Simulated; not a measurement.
# Li: response to strain

Aim: deform Li (zz strain of +1 %) and compute stress, forces and field gradients with LAPW, PAW and all-electron datasets made for the crystal.

Method: DFT PBEsol, scalar-relativistic.

### Step 1. The starting structure

The structure is cubic, space group Im-3m (No. 229). The conventional cell has a = 3.500 Å, b = 3.500 Å, c = 3.500 Å, α = 90.00°, β = 90.00°, γ = 90.00°. Li (site symmetry m-3m) has 8 Li at 3.03 Å as nearest neighbours.

Structure file:

```
Li
1.0
    -1.75000    1.75000    1.75000
     1.75000   -1.75000    1.75000
     1.75000    1.75000   -1.75000
Li
1
Direct
  0.00000 0.00000 0.00000
```

### Step 2. The deformed structure

Space group Im-3m before, I4/mmm after.

### Step 3. All-electron LAPW

The input, input.yaml:

```yaml
crystal:
  lattice:
    - [-1.75, 1.75, 1.7675]
    - [1.75, -1.75, 1.7675]
    - [1.75, 1.75, -1.7675]
  atoms:
    - { symbol: Li, position: [0.0, 0.0, 0.0] }
kpoints:
  mp_grid: { grid: [15, 15, 15] }
  band_path:
    path:
      - [0.0, 0.0, 0.0]
      - [0.0, 0.0, 0.5]
      - [0.25, 0.25, 0.25]
      - [0.0, 0.5, 0.0]
      - [0.0, 0.0, 0.0]
      - [0.5, 0.5, -0.5]
      - [0.4950740124, 0.5049259876, -0.4950740124]
      - [-0.4950740124, 0.4950740124, 0.4950740124]
      - [0.0, 0.0, 0.0]
    npoints: 5
scf:
  occupations: { method: fermi_dirac, width: 0.08 }
hamiltonian:
  xc: pbesol
  pseudopotentials: { kind: all_electron, lapw: { basis_error: 0.00025 } }
output:
  forces: true
  stress: true
  eigenvalues: true
```

Run with:

```bash
$ dft run input.yaml --threads 1 --pin off --max-ram 3072MiB --backend cpu --events-out ev --progress --plain --runs-dir out
```

What it wrote, shortened:

```text
LAPW: plane waves up to 4.815 Å⁻¹, error target 2.5e-4 eV per atom; small_component_spin mean_spin; Li in spheres of 1.521 Å, 3 of its electrons in bands, Dirac shells []
[...]
Pseudopotentials: kind: all_electron
Pseudopotential: Li, LAPW, valence charge 3, Koelling and Harmon's equation, gaussian nucleus
Functional definition: PBEsol
[...]
Crystal: 1 atoms, lattice volume = 21.652 Å³
Basis set: ecut = 88.32317059868244 eV, 43 PW (Γ), exchange–correlation at level 2
Bands: 6, of which v1, the nominal top of the filled ones, is band 2 counted from 1 (1 counted from 0)
Symmetry: 16 space group operations
Space group: I4/mmm (ITA 139), of the structure as read, at distance tolerance 2.8e-5 Å
k-points: 288 of 3375
[...]
SCF iter   1: F=—  HF=-203.000958 eV  |F-HF|=—  |Δ(HF+E_count)|=         —  Δρ=1.56e-3  dr2=4.85e-4  ethr=1.62e-5  ⟨swp⟩=4.2  Hψ=15053  notcnv=0
[...]
SCF iter   4: F=-202.999937 eV  HF=-202.999937 eV  |F-HF|=6.91e-10  |Δ(HF+E_count)|=   7.34e-8  Δρ=7.15e-7  dr2=1.03e-10  ethr=9.49e-9  ⟨swp⟩=2.0  Hψ=4812  notcnv=0
[...]
NSCF: frozen V_eff on 41 k-points
SCF converged after 4 iterations
Free energy (F): -202.999937 eV
[...]
E sigma→0 (E₀):  -202.994420 eV
Entropy (-TS):   -0.011033 eV (-11.033 meV/atom)
Fermi energy:    0.738402 eV
[...]
--- Forces (eV/Å), atoms counted from 1 ---
  atom   1  Li     0.00000000     0.00000000    -0.00000000
[...]
--- Stress (GPa, compression-positive) ---
       -0.825904       0.000000      -0.000000
        0.000000      -0.825904       0.000000
       -0.000000       0.000000      -0.805497
  P = ⅓ Tr σ = -0.8191 GPa (-8.191 kbar)
--- Band table (eV; the first three rows and the last of 288) ---
  k-point 0: bands = ["-45.3606", "-2.7654", "14.6821", "14.7321", "14.7321", "19.1857"]
[...]
```

It took 3.8 s on 1 thread of Intel Xeon Platinum 8488C (Sapphire Rapids), shared host; peak memory 0.26 GiB.

Read from it: pressure -0.82 GPa; no gap.

### Step 4. Frozen-core PAW

The input, input.yaml:

```yaml
crystal:
  lattice:
    - [-1.75, 1.75, 1.7675]
    - [1.75, -1.75, 1.7675]
    - [1.75, 1.75, -1.7675]
  atoms:
    - { symbol: Li, position: [0.0, 0.0, 0.0] }
kpoints:
  mp_grid: { grid: [15, 15, 15] }
scf:
  occupations: { method: fermi_dirac, width: 0.08 }
hamiltonian:
  xc: pbesol
  pseudopotentials: { kind: paw }
output:
  forces: true
  stress: true
  eigenvalues: true
  efg: { contact_densities: true }
```

Run with:

```bash
$ dft run input.yaml --threads 1 --pin off --max-ram 3072MiB --backend cpu --events-out ev --progress --plain --runs-dir out
```

What it wrote, shortened:

```text
[...]
Pseudopotentials: kind: paw
Pseudopotential: Li, paw, valence charge 3, recommended cutoff 420 eV (normal)
[... 1 set-up line as earlier in the session ...]
[...]
Crystal: 1 atoms, lattice volume = 21.652 Å³
Basis set: ecut = 420 eV, 429 PW (Γ), exchange–correlation on 48×48×48 points (8 copies of the dense FFT grid, shifted against one another)
Bands: 6, of which v1, the nominal top of the filled ones, is band 2 counted from 1 (1 counted from 0)
[... 2 set-up lines as earlier in the session ...]
k-points: 288 of 3375
[...]
SCF iter   1: F=—  HF=-202.998993 eV  |F-HF|=—  |Δ(HF+E_count)|=         —  Δρ=1.41e-3  dr2=1.27e-4  ethr=1.77e-3  ⟨swp⟩=4.0  Hψ=13435  notcnv=0
[...]
SCF iter   6: F=-202.998415 eV  HF=-202.998415 eV  |F-HF|=2.84e-14  |Δ(HF+E_count)|=  2.27e-12  Δρ=2.89e-9  dr2=1.03e-15  ethr=1.00e-12  ⟨swp⟩=1.1  Hψ=4509  notcnv=0
[...]
SCF converged after 6 iterations
Free energy (F): -202.998415 eV
[...]
E sigma→0 (E₀):  -202.992898 eV
Entropy (-TS):   -0.011034 eV (-11.034 meV/atom)
Fermi energy:    0.845691 eV
[...]
--- Forces (eV/Å), atoms counted from 1 ---
  atom   1  Li     0.00000000     0.00000000     0.00000000
[...]
--- Stress (GPa, compression-positive) ---
       -0.825073       0.000000      -0.000000
        0.000000      -0.825073      -0.000000
        0.000000       0.000000      -0.804728
  P = ⅓ Tr σ = -0.8183 GPa (-8.183 kbar)
--- PAW observables at the nuclei: V_zz in 10²¹ V/m², potentials from the cell's mean, atoms counted from 1 ---
  atom   1  Li V_zz =    -0.000440   η = 0.0000   by run symmetry: allowed
            electrostatic potential = -160.563483 V   contact ρ = 93.244123 e/Å³
--- Band table (eV; the first three rows and the last of 288) ---
  k-point 0: bands = ["-45.2343", "-2.6593", "14.7872", "14.8372", "14.8372", "19.2763"]
[...]
```

It took 2 s on 1 thread of Intel Xeon Platinum 8488C (Sapphire Rapids), shared host; peak memory 0.37 GiB.

This run gives: pressure -0.82 GPa; no gap.

### Step 5. Datasets made for this crystal

input.yaml: that of step 4 with these lines changed.

```diff
@@ -13,3 +13,3 @@
   xc: pbesol
-  pseudopotentials: { kind: paw }
+  pseudopotentials: { kind: all_electron, datasets: crystal }
 output:
```

Run with:

```bash
$ dft run input.yaml --threads 1 --pin off --max-ram 3072MiB --backend cpu --events-out ev --progress --plain --runs-dir out
```

What it wrote, shortened:

```text
[...]
[... 1 set-up line as earlier in the session ...]
Pseudopotential: Li, paw, valence charge 1, recommended cutoff 100 eV (normal), Koelling and Harmon's equation, gaussian nucleus
[... 1 set-up line as earlier in the session ...]
[...]
Crystal: 1 atoms, lattice volume = 21.652 Å³
Basis set: ecut = 100 eV, 55 PW (Γ), exchange–correlation on 20×20×20 points (8 copies of the dense FFT grid, shifted against one another)
Bands: 5, of which v1, the nominal top of the filled ones, is band 1 counted from 1 (0 counted from 0)
[... 2 set-up lines as earlier in the session ...]
k-points: 288 of 3375
[...]
SCF iter   1: F=—  HF=-202.981908 eV  |F-HF|=—  |Δ(HF+E_count)|=         —  Δρ=2.66e-3  dr2=1.89e-3  ethr=1.85e-4  ⟨swp⟩=3.4  Hψ=9453  notcnv=0
[...]
Past the cutoffs: a stress includes 0.0000 GPa for waves and charges beyond them, in addition to the slope of what the spheres take
In the spheres:  the bands' charges fall short by 2.2e-6 e at most (sound up to 1e-3)
Fermi energy:    0.738394 eV
[...]
  The terms above E_closure are by the made datasets' own strengths, without shells solved beside the bands.
--- Forces (eV/Å), atoms counted from 1 ---
  atom   1  Li     0.00000000     0.00000000     0.00000000
[...]
--- Stress (GPa, compression-positive) ---
       -0.826674       0.000000       0.000000
        0.000000      -0.826674       0.000000
        0.000000       0.000000      -0.806288
  P = ⅓ Tr σ = -0.8199 GPa (-8.199 kbar)
--- PAW observables at the nuclei: V_zz in 10²¹ V/m², potentials from the cell's mean, atoms counted from 1 ---
  atom   1  Li V_zz =    -0.000694   η = 0.0000   by run symmetry: allowed
            electrostatic potential = -160.339673 V   contact ρ = 93.249630 e/Å³
--- Band table (eV; the first three rows and the last of 288) ---
  k-point 0: bands = ["-2.7655", "14.6815", "14.7314"]
[...]
```

Wall time 2.4 s (1 thread of Intel Xeon Platinum 8488C (Sapphire Rapids), shared host); peak memory 0.3 GiB.

Read from it: pressure -0.82 GPa; no gap.

### Step 6. Stress and forces compared

Stress (GPa, compression positive):

```tsv
method	xx	yy	zz	yz	xz	xy
LAPW	-0.83	-0.83	-0.81	0.00	0.00	0.00
PAW	-0.83	-0.83	-0.80	0.00	0.00	0.00
crystal datasets	-0.83	-0.83	-0.81	0.00	0.00	0.00
```

```
          method  pressure (GPa)  SCF cycles, all passes
            LAPW           -0.82                       4
             PAW           -0.82                       6
crystal datasets           -0.82                       5
```

### Step 7. What came out

```
                                 quantity                                              value
                                 pressure  LAPW -0.82, PAW -0.82, crystal datasets -0.82 GPa
largest shear or deviatoric stress (LAPW)                                           0.01 GPa
```

What this shows: The largest part of the stress beyond the pressure is 0.01 GPa in size, in the zz component. No run of the undeformed cell stands beside it, so the pressure holds what the given cell had before the change. PAW: stress within 0.01 GPa of LAPW. Crystal datasets: stress within 0.01 GPa of LAPW.
